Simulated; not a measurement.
# NaTa4F: what a guessed cell relaxes into

Aim: relax a trial structure of NaTa4F and see where it ends.

Computed with an electronic-structure code (DFT PBE, scalar-relativistic, plane waves, PAW, unless a step's input says otherwise).

## (1) The system as given

It takes space group F-43m (No. 216, cubic). The conventional cell has a = 7.495 Å, b = 7.495 Å, c = 7.495 Å, α = 90.00°, β = 90.00°, γ = 90.00°. Na (site symmetry -43m) is surrounded by 12 Ta at 3.11 Å and 4 F at 3.25 Å. Ta (site symmetry 3m) has 6 Ta at 2.65 Å and 3 Na at 3.11 Å and 3 F at 3.11 Å as nearest neighbours. Around F (site symmetry -43m) lie 12 Ta at 3.11 Å and 4 Na at 3.25 Å.

Structure file:

```cif
data_structure
_symmetry_space_group_name_H-M 'F-43m'
_symmetry_Int_Tables_number 216
_cell_length_a 7.4948
_cell_length_b 7.4948
_cell_length_c 7.4948
_cell_angle_alpha 90.000
_cell_angle_beta 90.000
_cell_angle_gamma 90.000
_cell_volume 421.00
loop_
_atom_site_label
_atom_site_type_symbol
_atom_site_symmetry_multiplicity
_atom_site_Wyckoff_symbol
_atom_site_fract_x
_atom_site_fract_y
_atom_site_fract_z
_atom_site_occupancy
Na1 Na 4 d 0.25000 0.25000 0.75000 1
Ta1 Ta 16 e 0.37513 0.12487 0.12487 1
F1 F 4 a 0.00000 0.00000 0.00000 1
```

Recipe of the guess: species swapped into a database cell of PrDyAl4 (F-43m, No. 216), with F on the Pr sites, Na on the Dy sites and Ta on the Al sites. The dimensions are guesses.

## (2) The guess as it stands, on a coarse mesh

input.yaml

```yaml
crystal:
  lattice:
    - [0.0, 3.74739222, 3.74739222]
    - [3.74739222, 0.0, 3.74739222]
    - [3.74739222, 3.74739222, 0.0]
  atoms:
    - { symbol: Na, position: [0.25, 0.25, 0.25] }
    - { symbol: Ta, position: [0.62487395, 0.12537816, 0.62487395] }
    - { symbol: Ta, position: [0.62487395, 0.62487395, 0.12537816] }
    - { symbol: Ta, position: [0.62487395, 0.62487395, 0.62487395] }
    - { symbol: Ta, position: [0.12537816, 0.62487395, 0.62487395] }
    - { symbol: F, position: [0.0, 0.0, 0.0] }
basis:
  ecutwfc: 420
kpoints:
  mp_grid: { grid: [4, 4, 4] }
hamiltonian:
  xc: pbe
scf:
  occupations: { method: gaussian, width: 0.1 }
  lower_state_search: "off"
output:
  forces: true
  stress: true
  eigenvalues: true
```

Started as:

```console
$ dft run input.yaml --threads 1 --pin off --max-ram 2560MiB --backend cpu --events-out ev --progress --plain --runs-dir out
```

What it wrote (excerpt; [...] marks lines left out):

```text
Warning: RAYON_NUM_THREADS=1 ignored (pool sized by the plan → 1); use --threads N
[...]
Pseudopotentials: kind: paw
Pseudopotential: Na, paw, valence charge 9, recommended cutoff 420 eV (normal), Na.paw
Pseudopotential: Ta, paw, valence charge 13, recommended cutoff 420 eV (normal), Ta.paw
Pseudopotential: F, paw, valence charge 7, recommended cutoff 420 eV (normal), F.paw
Functional definition: PBE
[...]
Crystal: 6 atoms, lattice volume = 105.249 Å³
Basis set: ecut = 420 eV, 2085 PW (Γ), exchange–correlation on 72×72×72 points (8 copies of the dense FFT grid, shifted against one another)
Bands: 41, of which v1, the nominal top of the filled ones, is band 34 counted from 1 (33 counted from 0)
Symmetry: 24 space group operations
[...]
SCF converged after 8 iterations
Free energy (F): -42014.584634 eV
[...]
E sigma→0 (E₀):  -42014.577830 eV
Entropy (-TS):   -0.013607 eV (-2.268 meV/atom)
Fermi energy:    13.866050 eV
[...]
--- Forces (eV/Å), atoms counted from 1 ---
  atom   1  Na     0.00000000     0.00000000     0.00000000
  atom   2  Ta     0.60998738    -0.60998738     0.60998738
  atom   3  Ta     0.60998738     0.60998738    -0.60998738
  atom   4  Ta    -0.60998738    -0.60998738    -0.60998738
  atom   5  Ta    -0.60998738     0.60998738     0.60998738
  atom   6  F      0.00000000    -0.00000000     0.00000000
[...]
--- Stress (GPa, compression-positive) ---
       20.347405       0.000000       0.000000
       -0.000000      20.347405      -0.000000
       -0.000000      -0.000000      20.347405
  P = ⅓ Tr σ = 20.3474 GPa (203.474 kbar)
--- Band table (eV; the first three rows and the last of 8) ---
[...]
```

Wall time 2.7 s (1 thread of Arm Neoverse V2, shared host); peak memory 0.32 GiB.

From the probe: pressure 20.3 GPa, largest force 1.06 eV/Å, gap on this mesh none (metal). A cheap, loose relaxation comes first.

## (3) Spin check on a coarse mesh

input.yaml

```yaml
crystal:
  lattice:
    - [0.0, 3.74739222, 3.74739222]
    - [3.74739222, 0.0, 3.74739222]
    - [3.74739222, 3.74739222, 0.0]
  atoms:
    - { symbol: Na, position: [0.25, 0.25, 0.25] }
    - { symbol: Ta, position: [0.62487395, 0.12537816, 0.62487395], spin: 1.0 }
    - { symbol: Ta, position: [0.62487395, 0.62487395, 0.12537816], spin: 1.0 }
    - { symbol: Ta, position: [0.62487395, 0.62487395, 0.62487395], spin: 1.0 }
    - { symbol: Ta, position: [0.12537816, 0.62487395, 0.62487395], spin: 1.0 }
    - { symbol: F, position: [0.0, 0.0, 0.0] }
basis:
  ecutwfc: 420
kpoints:
  mp_grid: { grid: [4, 4, 4] }
hamiltonian:
  xc: pbe
scf:
  occupations: { method: gaussian, width: 0.1 }
  lower_state_search: "off"
output:
  forces: true
  stress: true
  eigenvalues: true
  populations: true
magnetization:
  spin_polarized: true
```

Started as:

```console
$ dft run input.yaml --threads 1 --pin off --max-ram 2560MiB --backend cpu --events-out ev --progress --plain --runs-dir out
```

What it wrote (excerpt; [...] marks lines left out):

```text
[...]
SCF converged after 15 iterations
Magnetization: 0.0000 μB (34.0000 up, 34.0000 down)
Absolute magnetization: 0.0000 μB (∫|ρ↑−ρ↓|, with the PAW one-centre terms)
Spin contamination: 0.0000 ħ² per cell (⟨S²⟩ above its minimum at these occupations)
[...]
        0.000000      -0.000000      20.346913
  P = ⅓ Tr σ = 20.3469 GPa (203.469 kbar)
--- Band table (eV; the first three rows and the last of 16) ---
[...]
--- Löwdin populations: 6 sites ---
  site symbol       q [e]    m [muB]
     0     Na      8.5721    -0.0000
     1     Ta     12.9155     0.0000
     2     Ta     12.9155     0.0000
     3     Ta     12.9155     0.0000
     4     Ta     12.9155     0.0000
     5      F      7.5191    -0.0000
  spilling = 0.003631 (of n_electrons = 68.000000)
```

Run time: 10 s. Hardware: 1 thread of Arm Neoverse V2, shared host; peak memory 0.35 GiB.

By site:

| atom | Löwdin electrons |
| --- | --- |
| Na1 | 8.57 |
| Ta2 | 12.92 |
| Ta3 | 12.92 |
| Ta4 | 12.92 |
| Ta5 | 12.92 |
| F6 | 7.52 |

The Löwdin counts miss 0.25 of the 68 electrons, which the atomic orbitals do not span, so they are no charges.

The same cell is solved with trial moments on Ta. The largest site moment that stays is 0.00 μB and the cell's total 0.00 μB. The workflow keeps spin only above 0.25 μB on a site, so the next run goes without spin.

(Part 1 of 4 ends here.)
